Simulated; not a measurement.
# CH3BrZn: single points with varied inputs

Aim: run CH3BrZn under a spread of inputs, and see what each costs and gives.

Method: the settings change from run to run; program: unnamed code, Gaussian basis.

### Step 1. The geometry

An earlier PBE0-D4 in a triple-zeta def2 set relaxation fixed the geometry.

SMILES `[CH3][Zn][Br]`, 6 atoms, charge 0, spin multiplicity 1.

Atoms are counted from 1 here; the program's logs count them from 0.

Bond lengths: C1–Zn2 1.929 Å, C1–H4 1.091 Å, C1–H5 1.091 Å, C1–H6 1.091 Å, Zn2–Br3 2.248 Å. Angles: Zn2–C1–H4 110.3°, Zn2–C1–H5 110.3°, Zn2–C1–H6 110.3°, H4–C1–H5 108.7°, H4–C1–H6 108.7°, H5–C1–H6 108.7°, C1–Zn2–Br3 180.0°.

### Step 2. RPA/6-31G

This run has a grid of angular degree 47.

in.yaml reads:

```yaml
crystal:
  periodic: [false, false, false]
  atoms:
    - {symbol: C, position_ang: [-0.522835, 0.465547, -0.430926]}
    - {symbol: Zn, position_ang: [0.710659, -0.643089, 0.554703]}
    - {symbol: Br, position_ang: [2.147982, -1.934898, 1.702619]}
    - {symbol: H, position_ang: [-1.419392, -0.101766, -0.687240]}
    - {symbol: H, position_ang: [-0.058619, 0.820316, -1.352883]}
    - {symbol: H, position_ang: [-0.815795, 1.329989, 0.167627]}
basis:
  gaussian: {orbitals: 6-31G, final_grid: {core_spheres: 20, valence_spheres: 16, degree: 47}}
hamiltonian: {xc: {name: PBE}}
correlation: {method: rpa}
```

The run is started by

```console
dft run in.yaml --threads 4 --pin off --events-out ev --progress --plain --max-ram 10444MiB
```

The program printed:

```text
Functional definition: PBE
  name "PBE"
  cite "Perdew, Burke & Ernzerhof, Phys. Rev. Lett. 77, 3865 (1996) doi:10.1103/PhysRevLett.77.3865"
  parent pbe
  parameter kappa = 0.804
  parameter beta = 0.06672455060314922
  exchange = pbe_x(kappa = kappa, mu = beta*pi^2/3)
  correlation = pbe_c(beta = beta)
768 factors; integrals over basis functions are off by at most 5.5e-4 eV
mean field evaluation 1: about -119505.3550 eV, gradient 6.9e1 eV
mean field evaluation 2: about -119505.3416 eV, gradient 6.9e1 eV
mean field evaluation 4: about -119514.5066 eV, gradient 8.4e0 eV
mean field evaluation 8: about -119514.7814 eV, gradient 1.0e-1 eV
mean field evaluation 16: about -119514.7808 eV, gradient 5.2e-6 eV
mean field -119514.78082552 eV, -4392.0871853098 hartree, gradient 5.2e-6 eV, S^2 0.000000; 0 other end points of the search recorded, 0 dependent functions left out
15 core orbitals not correlated: weight in the atoms' cores, before any rotation towards them, 1.000 or more for the frozen orbitals, at most 0.000 for the correlated occupied ones
reference -119435.34331989 eV, -4389.1679108225 hartree; 22, 22 occupied and 36, 36 virtual orbitals, 768 factors
Total energy: -119455.11886154 eV, -4389.8946485738 hartree
```

Wall time 1.6 s (4 threads of Arm Neoverse V1, shared host).

### Step 3. rPW86-PBE/x2c-TZVPPall

Set apart from the defaults: atoms shaken by 0.03 Å, a point charge of 2.00 e beside it.

in.yaml reads:

```yaml
crystal:
  periodic: [false, false, false]
  atoms:
    - {symbol: C, position_ang: [-0.536073, 0.442909, -0.468381]}
    - {symbol: Zn, position_ang: [0.657153, -0.610164, 0.600858]}
    - {symbol: Br, position_ang: [2.127077, -1.902955, 1.754897]}
    - {symbol: H, position_ang: [-1.435425, -0.078648, -0.691321]}
    - {symbol: H, position_ang: [-0.068740, 0.827958, -1.374816]}
    - {symbol: H, position_ang: [-0.824243, 1.309814, 0.150297]}
basis:
  gaussian: {orbitals: x2c-TZVPPall, point_charges: [{charge: 2.00, position_ang: [6.595, -0.840, -0.498]}]}
hamiltonian: {xc: {name: rPW86-PBE}}
output: {forces: true}
```

The command is unchanged.

The program printed:

```text
Functional definition: rPW86-PBE
  name "rPW86-PBE"
  cite "Murray, Lee & Langreth, J. Chem. Theory Comput. 5, 2754 (2009) doi:10.1021/ct900365q"
  cite "Perdew, Burke & Ernzerhof, Phys. Rev. Lett. 77, 3865 (1996) doi:10.1103/PhysRevLett.77.3865"
  parent pbe
  exchange = rpw86_x
  correlation = pbe_c
1224 factors; their error is unknown
mean field evaluation 1: about -120915.2245 eV, gradient 1.0e2 eV
mean field evaluation 2: about -120852.0091 eV, gradient 2.2e2 eV
mean field evaluation 4: about -120930.4391 eV, gradient 1.3e1 eV
mean field evaluation 8: about -120930.7238 eV, gradient 1.0e-1 eV
mean field evaluation 16: about -120930.7045 eV, gradient 4.1e-3 eV
mean field -120930.70448634 eV, -4444.1214200974 hartree, gradient 1.6e-5 eV, S^2 0.000000; 0 other end points of the search recorded, 0 dependent functions left out
the calculation of the forces begins
reference -120930.70458493 eV, -4444.1214237207 hartree; 37, 37 occupied and 148, 148 virtual orbitals, 1224 factors
Total energy: -120930.70458493 eV, -4444.1214237207 hartree
Relativity: scalar
Atom 0 at    -0.536073     0.442909    -0.468381 Å, force     0.474778     1.137944     0.590095 eV/Å
Atom 1 at     0.657153    -0.610164     0.600858 Å, force    -0.185279    -0.112345    -0.140074 eV/Å
Atom 2 at     2.127077    -1.902955     1.754897 Å, force     0.469368     0.020921    -0.061903 eV/Å
Atom 3 at    -1.435425    -0.078648    -0.691321 Å, force    -0.733583    -0.706549    -0.315160 eV/Å
Atom 4 at    -0.068740     0.827958    -1.374816 Å, force     0.063757    -0.119450    -0.111115 eV/Å
Atom 5 at    -0.824243     1.309814     0.150297 Å, force     0.114079    -0.125612    -0.115398 eV/Å
Dipole moment:    -0.802526     0.382860    -0.231003 e Å
```

It took 4 s on 4 threads of Arm Neoverse V1, shared host.

Largest force 1.367 eV/Å, dipole 4.41 D.

### Step 4. PBE0/def2-TZVPD

Set apart from the defaults: charge +1, multiplicity 2, D3(BJ) with three-body dispersion.

in.yaml reads:

```yaml
crystal:
  periodic: [false, false, false]
  atoms:
    - {symbol: C, position_ang: [-0.522835, 0.465547, -0.430926]}
    - {symbol: Zn, position_ang: [0.710659, -0.643089, 0.554703]}
    - {symbol: Br, position_ang: [2.147982, -1.934898, 1.702619]}
    - {symbol: H, position_ang: [-1.419392, -0.101766, -0.687240]}
    - {symbol: H, position_ang: [-0.058619, 0.820316, -1.352883]}
    - {symbol: H, position_ang: [-0.815795, 1.329989, 0.167627]}
basis:
  gaussian: {orbitals: def2-TZVPD}
total_charge: 1
magnetization: {spin_polarized: true, initial_magnetization: 1}
hamiltonian: {xc: {name: PBE0}, dispersion: d3bjatm}
```

Launched as before.

The program printed:

```text
Functional definition: PBE0
  name "PBE0"
  cite "Adamo & Barone, J. Chem. Phys. 110, 6158 (1999) doi:10.1063/1.478522"
  cite "Perdew, Burke & Ernzerhof, Phys. Rev. Lett. 77, 3865 (1996) doi:10.1103/PhysRevLett.77.3865"
  parent pbe
  parameter a = 0.25
  parameter kappa = 0.804
  parameter beta = 0.06672455060314922
  exchange = (1 - a)*pbe_x(kappa = kappa, mu = beta*pi^2/3) + a*exact_x
  correlation = pbe_c(beta = beta)
1336 factors; their error is unknown
mean field evaluation 1: about -119514.0455 eV, gradient 5.6e1 eV
mean field evaluation 2: about -119472.1643 eV, gradient 9.5e1 eV
mean field evaluation 4: about -119523.9346 eV, gradient 2.2e1 eV
mean field evaluation 8: about -119527.0814 eV, gradient 1.2e0 eV
mean field evaluation 16: about -119527.2686 eV, gradient 3.2e-1 eV
mean field evaluation 32: about -119527.6828 eV, gradient 2.8e-4 eV
mean field evaluation 64: about -119527.6827 eV, gradient 5.4e-4 eV
mean field -119527.68277297 eV, -4392.5613231332 hartree, gradient 7.7e-6 eV, S^2 0.763238; 4 other end points of the search recorded, 0 dependent functions left out
reference -119527.68280694 eV, -4392.5613243818 hartree; 37, 36 occupied and 135, 136 virtual orbitals, 1336 factors
Total energy: -119527.77265293 eV, -4392.5646261610 hartree
```

Wall time 63 s (4 threads of Arm Neoverse V1, shared host); peak memory 0.98 GiB.

⟨S²⟩ 0.763.

### Step 5. SPW92/def2-TZVPD

Changes to in.yaml since step 4:

```diff
@@ -11,4 +11,3 @@
   gaussian: {orbitals: def2-TZVPD}
-total_charge: 1
-magnetization: {spin_polarized: true, initial_magnetization: 1}
-hamiltonian: {xc: {name: PBE0}, dispersion: d3bjatm}
+hamiltonian: {xc: {name: SPW92}}
+output: {forces: true}
```

The command is unchanged.

The program printed:

```text
Functional definition: SPW92
  name "SPW92"
  cite "Dirac, Proc. Camb. Phil. Soc. 26, 376 (1930) doi:10.1017/S0305004100016108"
  cite "Slater, Phys. Rev. 81, 385 (1951) doi:10.1103/PhysRev.81.385"
  cite "Perdew & Wang, Phys. Rev. B 45, 13244 (1992) doi:10.1103/PhysRevB.45.13244"
  exchange = slater_x
  correlation = pw_c
1211 factors; their error is unknown
mean field evaluation 1: about -119353.7611 eV, gradient 9.6e1 eV
mean field evaluation 2: about -119304.9292 eV, gradient 2.0e2 eV
mean field evaluation 4: about -119367.9118 eV, gradient 1.5e1 eV
mean field evaluation 8: about -119368.2871 eV, gradient 1.0e-1 eV
mean field evaluation 16: about -119368.2379 eV, gradient 2.9e-4 eV
mean field -119368.23786179 eV, -4386.7018307231 hartree, gradient 3.4e-5 eV, S^2 0.000000; 0 other end points of the search recorded, 0 dependent functions left out
the calculation of the forces begins
reference -119368.23791632 eV, -4386.7018327272 hartree; 37, 37 occupied and 135, 135 virtual orbitals, 1211 factors
Total energy: -119368.23791632 eV, -4386.7018327272 hartree
Atom 0 at    -0.522835     0.465547    -0.430926 Å, force     0.451116    -0.405403     0.360377 eV/Å
Atom 1 at     0.710659    -0.643089     0.554703 Å, force    -0.052566     0.047251    -0.042340 eV/Å
Atom 2 at     2.147982    -1.934898     1.702619 Å, force    -0.314538     0.282692    -0.251057 eV/Å
Atom 3 at    -1.419392    -0.101766    -0.687240 Å, force    -0.211633    -0.194881    -0.040031 eV/Å
Atom 4 at    -0.058619     0.820316    -1.352883 Å, force     0.169923     0.063742    -0.226713 eV/Å
Atom 5 at    -0.815795     1.329989     0.167627 Å, force    -0.042301     0.206599     0.199764 eV/Å
Dipole moment:    -0.323517     0.290763    -0.258365 e Å
```

Run time: 1.2 s. Hardware: 4 threads of Arm Neoverse V1, shared host.

Largest force 0.705 eV/Å, dipole 2.43 D.

### Step 6. B2GP-PLYP/def2-mTZVPP

Changes to in.yaml since step 5:

```diff
@@ -10,4 +10,3 @@
 basis:
-  gaussian: {orbitals: def2-TZVPD}
-hamiltonian: {xc: {name: SPW92}}
-output: {forces: true}
+  gaussian: {orbitals: def2-mTZVPP}
+hamiltonian: {xc: {name: B2GP-PLYP}}
```

The command is unchanged.

The program printed:

```text
Functional definition: B2GP-PLYP
  name "B2GP-PLYP"
  cite "Karton, Tarnopolsky, Lamère, Schatz & Martin, J. Phys. Chem. A 112, 12868 (2008) doi:10.1021/jp801805p"
  cite "Becke, Phys. Rev. A 38, 3098 (1988) doi:10.1103/PhysRevA.38.3098"
  cite "Lee, Yang & Parr, Phys. Rev. B 37, 785 (1988) doi:10.1103/PhysRevB.37.785"
  parameter a = 0.65
  parameter c = 0.36
  exchange = (1 - a)*b88_x + a*exact_x
  correlation = (1 - c)*lyp_c + c*(mp2_os + mp2_ss)
1008 factors; integrals over basis functions are off by at most 3.6e-4 eV
mean field evaluation 1: about -119514.6245 eV, gradient 3.6e1 eV
mean field evaluation 2: about -119514.6629 eV, gradient 3.6e1 eV
mean field evaluation 4: about -119517.3140 eV, gradient 7.7e0 eV
mean field evaluation 8: about -119517.3607 eV, gradient 1.2e-1 eV
mean field evaluation 16: about -119517.3608 eV, gradient 8.4e-6 eV
mean field -119517.36075912 eV, -4392.1819961208 hartree, gradient 1.1e-6 eV, S^2 0.000000; 0 other end points of the search recorded, 0 dependent functions left out
15 core orbitals not correlated: weight in the atoms' cores, before any rotation towards them, 1.000 or more for the frozen orbitals, at most 0.000 for the correlated occupied ones
reference -119517.36086853 eV, -4392.1820001417 hartree; 22, 22 occupied and 66, 66 virtual orbitals, 1008 factors
second order -27.18638917 eV of doubles, -0.00000000 eV of singles
Total energy: -119527.14796863 eV, -4392.5416694365 hartree
```

It took 1.5 s on 4 threads of Arm Neoverse V1, shared host.

### Step 7. RPA/cc-pVTZ

Set apart from the defaults: multiplicity 3.

Changes to in.yaml since step 6:

```diff
@@ -10,3 +10,5 @@
 basis:
-  gaussian: {orbitals: def2-mTZVPP}
-hamiltonian: {xc: {name: B2GP-PLYP}}
+  gaussian: {orbitals: cc-pVTZ}
+magnetization: {spin_polarized: true, initial_magnetization: 2}
+hamiltonian: {xc: {name: PBE0}}
+correlation: {method: rpa}
```

The command is unchanged.

The program printed:

```text
Functional definition: PBE0
  name "PBE0"
  cite "Adamo & Barone, J. Chem. Phys. 110, 6158 (1999) doi:10.1063/1.478522"
  cite "Perdew, Burke & Ernzerhof, Phys. Rev. Lett. 77, 3865 (1996) doi:10.1103/PhysRevLett.77.3865"
  parent pbe
  parameter a = 0.25
  parameter kappa = 0.804
  parameter beta = 0.06672455060314922
  exchange = (1 - a)*pbe_x(kappa = kappa, mu = beta*pi^2/3) + a*exact_x
  correlation = pbe_c(beta = beta)
1188 factors; integrals over basis functions are off by at most 9.7e-4 eV
mean field evaluation 1: about -119524.8666 eV, gradient 4.7e1 eV
mean field evaluation 2: about -119524.8770 eV, gradient 4.7e1 eV
mean field evaluation 4: about -119532.8449 eV, gradient 1.4e1 eV
mean field evaluation 8: about -119533.3371 eV, gradient 1.4e1 eV
mean field evaluation 16: about -119534.6652 eV, gradient 2.3e-1 eV
mean field evaluation 32: about -119534.6677 eV, gradient 3.1e-3 eV
mean field evaluation 64: about -119534.6677 eV, gradient 1.6e-2 eV
mean field evaluation 96: about -119534.6677 eV, gradient 1.6e-2 eV
mean field evaluation 128: about -119534.6659 eV, gradient 1.1e-1 eV
mean field evaluation 160: about -119534.6677 eV, gradient 1.5e-3 eV
mean field evaluation 192: about -119534.6677 eV, gradient 7.7e-3 eV
mean field evaluation 224: about -119534.6677 eV, gradient 3.0e-2 eV
mean field evaluation 256: about -119534.6677 eV, gradient 8.6e-5 eV
mean field evaluation 288: about -119534.6677 eV, gradient 1.0e-2 eV
mean field evaluation 320: about -119534.6677 eV, gradient 3.4e-4 eV
mean field evaluation 352: about -119533.3319 eV, gradient 6.7e0 eV
mean field evaluation 384: about -119534.6677 eV, gradient 2.2e-2 eV
mean field evaluation 416: about -119534.6677 eV, gradient 3.7e-3 eV
mean field -119534.66772867 eV, -4392.8180155206 hartree, gradient 2.9e-10 eV, S^2 2.005076; 10 other end points of the search recorded, 0 dependent functions left out
15 core orbitals not correlated: weight in the atoms' cores, before any rotation towards them, 1.000 or more for the frozen orbitals, at most 0.000 for the correlated occupied ones
reference -119451.10363088 eV, -4389.7470915687 hartree; 23, 21 occupied and 145, 147 virtual orbitals, 1188 factors
Total energy: -119495.84821090 eV, -4391.3914245554 hartree
```

It took 6.6 min on 4 threads of Arm Neoverse V1, shared host; peak memory 1 GiB.

⟨S²⟩ 2.005.

### Step 8. LC-wPBE/aug-cc-pVDZ

This run has a point charge of 0.50 e beside it, relativity set to none.

Changes to in.yaml since step 7:

```diff
@@ -10,5 +10,3 @@
 basis:
-  gaussian: {orbitals: cc-pVTZ}
-magnetization: {spin_polarized: true, initial_magnetization: 2}
-hamiltonian: {xc: {name: PBE0}}
-correlation: {method: rpa}
+  gaussian: {orbitals: aug-cc-pVDZ, point_charges: [{charge: 0.50, position_ang: [5.835, 0.507, 0.055]}]}
+hamiltonian: {xc: {name: LC-wPBE}, pseudopotentials: {relativity: none}}
```

The command is unchanged.

The program printed:

```text
Functional definition: LC-wPBE
  name "LC-wPBE"
  cite "Vydrov & Scuseria, J. Chem. Phys. 125, 234109 (2006) doi:10.1063/1.2409292"
  cite "Heyd & Scuseria, J. Chem. Phys. 120, 7274 (2004) doi:10.1063/1.1668634"
  cite "Ernzerhof & Perdew, J. Chem. Phys. 109, 3313 (1998) doi:10.1063/1.476928"
  cite "Perdew, Burke & Ernzerhof, Phys. Rev. Lett. 77, 3865 (1996) doi:10.1103/PhysRevLett.77.3865"
  parent pbe
  parameter omega = 0.4/bohr
  exchange = pbe_x_sr(omega) + exact_x_lr(omega)
  correlation = pbe_c
1476 factors; their error is unknown
525 factors; integrals over basis functions are off by at most 3.7e-5 eV
mean field evaluation 1: about -119533.7444 eV, gradient 5.0e1 eV
mean field evaluation 2: about -119533.6855 eV, gradient 6.7e1 eV
mean field evaluation 4: about -119537.9172 eV, gradient 1.6e0 eV
mean field evaluation 8: about -119537.9280 eV, gradient 1.1e-1 eV
mean field evaluation 16: about -119537.8965 eV, gradient 7.4e-5 eV
mean field -119537.89652602 eV, -4392.9366716349 hartree, gradient 7.5e-5 eV, S^2 0.000000; 0 other end points of the search recorded, 0 dependent functions left out
reference -119537.89652603 eV, -4392.9366716352 hartree; 37, 37 occupied and 108, 108 virtual orbitals, 1476 factors
Total energy: -119537.89652603 eV, -4392.9366716352 hartree
```

Run time: 2 s. Hardware: 4 threads of Arm Neoverse V1, shared host.

### Step 9. rPW86-PBE/STO-3G

Options: D3(BJ) with three-body dispersion.

Changes to in.yaml since step 8:

```diff
@@ -10,3 +10,4 @@
 basis:
-  gaussian: {orbitals: aug-cc-pVDZ, point_charges: [{charge: 0.50, position_ang: [5.835, 0.507, 0.055]}]}
-hamiltonian: {xc: {name: LC-wPBE}, pseudopotentials: {relativity: none}}
+  gaussian: {orbitals: STO-3G}
+hamiltonian: {xc: {name: rPW86-PBE}, dispersion: d3bjatm}
+output: {forces: true}
```

Launched as before.

The program printed:

```text
Functional definition: rPW86-PBE
  name "rPW86-PBE"
  cite "Murray, Lee & Langreth, J. Chem. Theory Comput. 5, 2754 (2009) doi:10.1021/ct900365q"
  cite "Perdew, Burke & Ernzerhof, Phys. Rev. Lett. 77, 3865 (1996) doi:10.1103/PhysRevLett.77.3865"
  parent pbe
  exchange = rpw86_x
  correlation = pbe_c
446 factors; integrals over basis functions are off by at most 4.2e-4 eV
mean field evaluation 1: about -117335.8015 eV, gradient 2.4e2 eV
mean field evaluation 2: about -117855.7771 eV, gradient 8.1e1 eV
mean field evaluation 4: about -117153.4236 eV, gradient 2.3e2 eV
mean field evaluation 8: about -117917.4749 eV, gradient 1.6e2 eV
mean field evaluation 16: about -118253.2893 eV, gradient 1.5e0 eV
mean field evaluation 32: about -118253.1451 eV, gradient 1.8e-6 eV
mean field evaluation 64: about -118253.1400 eV, gradient 8.9e0 eV
mean field evaluation 96: about -118253.3385 eV, gradient 1.4e0 eV
mean field evaluation 128: about -118252.1436 eV, gradient 1.6e1 eV
mean field evaluation 160: about -118252.6697 eV, gradient 6.9e0 eV
mean field evaluation 192: about -118253.3332 eV, gradient 3.2e0 eV
mean field evaluation 224: about -118253.3433 eV, gradient 3.5e0 eV
mean field -118253.14512116 eV, -4345.7229283420 hartree, gradient 2.4e-6 eV, S^2 0.000000; 9 other end points of the search recorded, 0 dependent functions left out
the calculation of the forces begins
reference -118253.14518488 eV, -4345.7229306837 hartree; 37, 37 occupied and 7, 7 virtual orbitals, 446 factors
Total energy: -118253.24536485 eV, -4345.7266122296 hartree
Atom 0 at    -0.522835     0.465547    -0.430926 Å, force     2.780395    -2.498882     2.221397 eV/Å
Atom 1 at     0.710659    -0.643089     0.554703 Å, force    -0.630955     0.567094    -0.504701 eV/Å
Atom 2 at     2.147982    -1.934898     1.702619 Å, force    -1.438253     1.292645    -1.148573 eV/Å
Atom 3 at    -1.419392    -0.101766    -0.687240 Å, force    -0.565075    -0.180007    -0.221000 eV/Å
Atom 4 at    -0.058619     0.820316    -1.352883 Å, force     0.116476     0.281992    -0.554489 eV/Å
Atom 5 at    -0.815795     1.329989     0.167627 Å, force    -0.262588     0.537157     0.207365 eV/Å
Dipole moment:    -0.114000     0.102461    -0.091087 e Å
```

It took 7.5 s on 4 threads of Arm Neoverse V1, shared host.

Largest force 4.349 eV/Å, dipole 0.86 D.

### Step 10. The runs in one table

```csv
level,charge,multiplicity,geometry,functions,energy (eV),time
RPA/6-31G,0,1,relaxed,73,-119455.119,1.6 s
rPW86-PBE/x2c-TZVPPall,0,1,"shaken, point charge",185,-120930.705,4 s
PBE0/def2-TZVPD,1,2,relaxed,172,-119527.773,63 s
SPW92/def2-TZVPD,0,1,relaxed,172,-119368.238,1.2 s
B2GP-PLYP/def2-mTZVPP,0,1,relaxed,103,-119527.148,1.5 s
RPA/cc-pVTZ,0,3,relaxed,183,-119495.848,6.6 min
LC-wPBE/aug-cc-pVDZ,0,1,"relaxed, point charge",145,-119537.897,2 s
rPW86-PBE/STO-3G,0,1,relaxed,44,-118253.245,7.5 s
```

### Step 11. Outcome

| quantity | value |
| --- | --- |
| runs | 8 |
| quickest | SPW92/def2-TZVPD, 1.2 s |
| slowest | RPA/cc-pVTZ, 6.6 min |
| spread of total energies, same state and geometry | 1273.9 eV |
| dipole, same state and geometry | 0.86 to 2.43 D |

**Reading.** Run time spans a factor of 328, from SPW92/def2-TZVPD to RPA/cc-pVTZ. The jobs differ in tasks and options as well as level. Total energies at one charge and spin differ by 1274 eV between levels, so only differences within one level mean anything. At the PBE0-D4/def2-TZVP geometry and in the same state, runs without warnings or point charges leave forces up to 4.35 eV/Å (rPW86-PBE/STO-3G).
